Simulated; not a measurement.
# HgTe: response to strain, part 2 of 2

Aim: deform HgTe (zz strain of +2 %) and compute stress, forces and field gradients with LAPW, PAW and all-electron datasets made for the crystal.

DFT PBE; a database cell (COD). «Crystal datasets» are all-electron PAW datasets made for this crystal. The steps go on from the part before.

## Step 5: All-electron PAW on datasets made for the crystal

Input file input.yaml:

```yaml
crystal:
  lattice:
    - [0.0, 2.9215, 2.97993]
    - [2.9215, 0.0, 2.97993]
    - [2.9215, 2.9215, 0.0]
  atoms:
    - { symbol: Hg, position: [0.0, 0.0, 0.0] }
    - { symbol: Te, position: [0.5, 0.5, 0.5] }
kpoints:
  mp_grid: { grid: [10, 10, 10] }
scf:
  occupations: { method: fermi_dirac, width: 0.08 }
hamiltonian:
  xc: pbe
  pseudopotentials: { kind: all_electron, datasets: crystal }
output:
  forces: true
  stress: true
  eigenvalues: true
  efg: { contact_densities: true }
```

The run is started by

```bash
$ dft run input.yaml --threads 1 --pin off --max-ram 3072MiB --backend cpu --events-out ev --progress --plain --runs-dir out
```

Standard output:

```text
hamiltonian.pseudopotentials.datasets: crystal makes datasets for this crystal and solves the spheres of its atoms anew in each pass: cutoff 260.0 eV, the density's 1040.0 eV; for an error of 0.50 meV an atom under PBE, 1.0 meV for the cell; an energy difference from a run of another recipe may be off by several times the error for the cell, under r2SCAN by more, where some 0.1 meV an atom stays at smaller errors; Te in spheres of 1.376 Å, 6 of its electrons in bands, 10 on its site; Hg in spheres of 1.376 Å, 12 of its electrons in bands, 8 on its site; only band paths and densities of states list, in semicore columns, the levels of the semicore shells that are solved separately: 4d of Te, 5s of Hg, 5p of Hg
Te, Hg: output.efg is read without spin–orbit coupling, which moves field gradients at and beside such atoms by some per cent and up to a factor of two; PAW files take it under magnetization.noncollinear and magnetization.spin_orbit
Engine: dft
Pseudopotentials: kind: all_electron
Pseudopotential: Hg, paw, valence charge 20, recommended cutoff 260 eV (normal), Koelling and Harmon's equation, gaussian nucleus
Pseudopotential: Te, paw, valence charge 16, recommended cutoff 260 eV (normal), Koelling and Harmon's equation, gaussian nucleus
Functional definition: PBE
  parameter kappa = 0.804
  parameter beta = 0.06672455060314922
  exchange = pbe_x(kappa = kappa, mu = beta*pi^2/3)
  correlation = pbe_c(beta = beta)
Crystal: 2 atoms, lattice volume = 50.868 Å³
Basis set: ecut = 260 eV, 531 PW (Γ), exchange–correlation on 48×48×48 points (8 copies of the dense FFT grid, shifted against one another)
Bands: 13, of which v1, the nominal top of the filled ones, is band 9 counted from 1 (8 counted from 0)
Symmetry: 16 space group operations
Space group: I4/mmm (ITA 139), of the structure as read, at distance tolerance 3.7e-5 Å
k-points: 102 of 1000
Non-local potential: Hg, projectors of the file, l = 0: 1, l = 1: 1, l = 2: 2
Non-local potential: Te, projectors of the file, l = 0: 1, l = 1: 1
PAW form: soft (Blöchl's): semilocal exchange-correlation on the pseudo side does not see the compensation charge
PAW one-centre angular grid: Hg, 590 points (default); XC on its mesh's 1813 points in the sphere
PAW one-centre angular grid: Te, 110 points (default); XC on its mesh's 1857 points in the sphere
Initial density: superposition of atomic densities (neutral atoms: chi_scale 0, normalization atom)
Initial wavefunctions: pseudopotential atomic-orbital guess
Functional: x = pbe(κ = 0.804, μ = 0.2195149727645171), c = pbe(β = 0.06672455060314922)
iter 1 solved again at ethr=4.87e-3 eV; its pass at ethr=1.00e-1 eV (dr2=8.76e-1 eV) is discarded
SCF iter   1: F=—  HF=-718714.327730 eV  |F-HF|=—  |Δ(HF+E_count)|=         —  Δρ=2.69e-2  dr2=7.10e-1  ethr=4.87e-3  ⟨swp⟩=4.0  Hψ=8170  notcnv=0
preconditioner: auto → Kerker (q_TF=auto, 2.295 Å⁻¹)  [metal: Δε(μ)=0.021 eV  Ē_g=10.570 eV  σ=0.080 eV  W_gap=0.07  n_scr=14 (ndim 8)  ℏωp=22.1 eV  f_vac=0.000  D(μ)=0.73/eV (n_scr^D=0)]
SCF iter   2: F=—  HF=-718714.158026 eV  |F-HF|=—  |Δ(HF+E_count)|=   1.70e-1  Δρ=1.36e-2  dr2=1.73e-1  ethr=3.94e-3  ⟨swp⟩=2.3  Hψ=2683  notcnv=0  defer=1
iter 3 solved again at ethr=3.66e-5 eV; its pass at ethr=9.60e-4 eV (dr2=6.58e-3 eV) is discarded
SCF iter   3: F=—  HF=-718714.108813 eV  |F-HF|=—  |Δ(HF+E_count)|=   4.92e-2  Δρ=3.40e-3  dr2=6.59e-3  ethr=3.66e-5  ⟨swp⟩=2.3  Hψ=5816  notcnv=0
SCF iter   4: F=—  HF=-718714.110179 eV  |F-HF|=—  |Δ(HF+E_count)|=   1.37e-3  Δρ=2.25e-3  dr2=1.52e-3  ethr=3.66e-5  ⟨swp⟩=3.0  Hψ=2782  notcnv=0  defer=1
SCF iter   5: F=—  HF=-718714.111380 eV  |F-HF|=—  |Δ(HF+E_count)|=   1.20e-3  Δρ=6.23e-4  dr2=1.31e-4  ethr=8.45e-6  ⟨swp⟩=3.0  Hψ=2480  notcnv=0
SCF iter   6: F=—  HF=-718714.111400 eV  |F-HF|=—  |Δ(HF+E_count)|=   1.93e-5  Δρ=1.22e-4  dr2=8.24e-6  ethr=7.27e-7  ⟨swp⟩=3.0  Hψ=3159  notcnv=0
SCF iter   7: F=—  HF=-718714.111416 eV  |F-HF|=—  |Δ(HF+E_count)|=   1.58e-5  Δρ=6.71e-5  dr2=2.25e-6  ethr=4.58e-8  ⟨swp⟩=2.3  Hψ=2310  notcnv=0
SCF iter   8: F=-718714.111415 eV  HF=-718714.111415 eV  |F-HF|=2.05e-8  |Δ(HF+E_count)|=   4.35e-7  Δρ=1.12e-5  dr2=5.16e-8  ethr=1.25e-8  ⟨swp⟩=3.0  Hψ=3040  notcnv=0
SCF 1 converged in 8 iterations: F = -718714.111415 eV  dr2 = 5.16e-8
  Residual-converged pass: ⟨swp⟩=4.0  Hψ=3326  notcnv=0  max |occ|·‖R‖ = 5.3e-6 eV (tolerance 5.3e-6 eV)  dr2=5.18e-8  dr2_onsite=4.41e-8  max |Δocc| = 5.3e-9
SCF converged after 8 iterations
Free energy (F): -718714.111415 eV
Harris-Foulkes:  -718714.111415 eV  (|F-HF|=2.05e-8)
Internal energy: -718714.097226 eV  (E = F + TS)
E sigma→0 (E₀):  -718714.104320 eV
Entropy (-TS):   -0.014189 eV (-7.095 meV/atom)
Past the cutoff: the bands carry plane waves up to 1.75 times it, of which those up to 1.5 times it add -0.000207 eV an atom, each by itself; the spheres take 0.000287 eV an atom off the energy for waves past 1.75 times it
By the cutoff:   a pressure is off by up to 0.007 GPa (1.2 times the spheres' own share and the shells' term, over an atom's volume, and 0.004 GPa: a bound that held against runs at twice the plane waves)
Past the cutoffs: a stress includes 0.0012 GPa for waves and charges beyond them, in addition to the slope of what the spheres take
In the spheres:  the bands' charges fall short by 3.7e-7 e at most (sound up to 1e-3), those of shells solved beside the bands by 3.4e-7 e (sound up to 5e-4)
Fermi energy:    15.962151 eV
--- Per-component energies (eV) ---
  The terms above E_closure are by the made datasets' own strengths, without shells solved beside the bands.
--- Forces (eV/Å), atoms counted from 1 ---
  atom   1  Hg    -0.00000000    -0.00000000    -0.00000000
  atom   2  Te     0.00000000     0.00000000     0.00000000
  max |Σ_I F_I| component: 2.52e-29 eV/Å
--- Stress (GPa, compression-positive) ---
        9.396767       0.000000       0.000000
        0.000000       9.396767       0.000000
        0.000000       0.000000       6.961639
  P = ⅓ Tr σ = 8.5851 GPa (85.851 kbar)
  It holds what live shells' own plane waves past their cutoff add
--- PAW observables at the nuclei: V_zz in 10²¹ V/m², potentials from the cell's mean, atoms counted from 1 ---
  atom   1  Hg V_zz =    +2.678567   η = 0.0000   by run symmetry: allowed
            electrostatic potential = -16793.536256 V   contact ρ = 14120657.404302 e/Å³
  atom   2  Te V_zz =    -3.168447   η = 0.0000   by run symmetry: allowed
            electrostatic potential = -8652.720587 V   contact ρ = 1468598.032773 e/Å³
--- Band table (eV; the first three rows and the last of 102) ---
  k-point 0: bands = ["3.1046", "8.8028", "8.8355", "8.8449", "8.8966", "8.8966", "15.0285", "15.0285", "15.1692", "15.5289", "23.6336"]
  k-point 1: bands = ["3.2099", "8.7562", "8.7909", "8.8476", "8.8967", "8.9123", "13.6840", "15.1425", "15.2224", "16.8489", "22.3661"]
  k-point 2: bands = ["3.5132", "8.6314", "8.6730", "8.7945", "8.9435", "8.9628", "12.1882", "15.4511", "15.4791", "18.0680", "21.1630"]
  k-point 101: bands = ["4.3383", "8.6648", "8.9203", "9.2105", "9.2105", "9.9777", "10.9559", "13.1971", "13.2914", "13.2914", "20.7609"]
```

Wall time 9.8 s (1 thread of Intel Xeon Platinum 8488C (Sapphire Rapids), shared host); peak memory 0.6 GiB.

This run gives: pressure 8.59 GPa; no gap; Vzz Hg1 2.68 (η = 0.00), Te2 -3.17 (η = 0.00) (10²¹ V/m²).

## Step 6: Side by side

Stress (GPa, compression positive):

```csv
method,xx,yy,zz,yz,xz,xy
LAPW,9.40,9.40,6.96,0.00,0.00,0.00
PAW,9.40,9.40,6.96,0.00,0.00,0.00
crystal datasets,9.40,9.40,6.96,0.00,0.00,0.00
```

```
          method  pressure (GPa)  Vzz Hg1 (10²¹ V/m²)  Vzz Te2 (10²¹ V/m²)  SCF cycles, all passes
            LAPW            8.59                    –                    –                      10
             PAW            8.59                 2.72                -3.24                       6
crystal datasets            8.59                 2.68                -3.17                       8
```

## Step 7: Outcome

This closing draws on all 2 parts.

```
                                 quantity                                           value
                                 pressure  LAPW 8.59, PAW 8.59, crystal datasets 8.59 GPa
largest shear or deviatoric stress (LAPW)                                        1.62 GPa
```

**Reading.** The largest part of the stress beyond the pressure is 1.62 GPa in size, in the zz component; the atoms are carried along and not relaxed. No run of the undeformed cell stands beside it, so the pressure holds what the given cell had before the change. PAW: stress within 0.01 GPa of LAPW. Crystal datasets: stress within 0.01 GPa of LAPW. Spin-orbit coupling is left out, though the cell holds Hg; in elements this heavy it can shift bands and gaps by tenths of an eV.
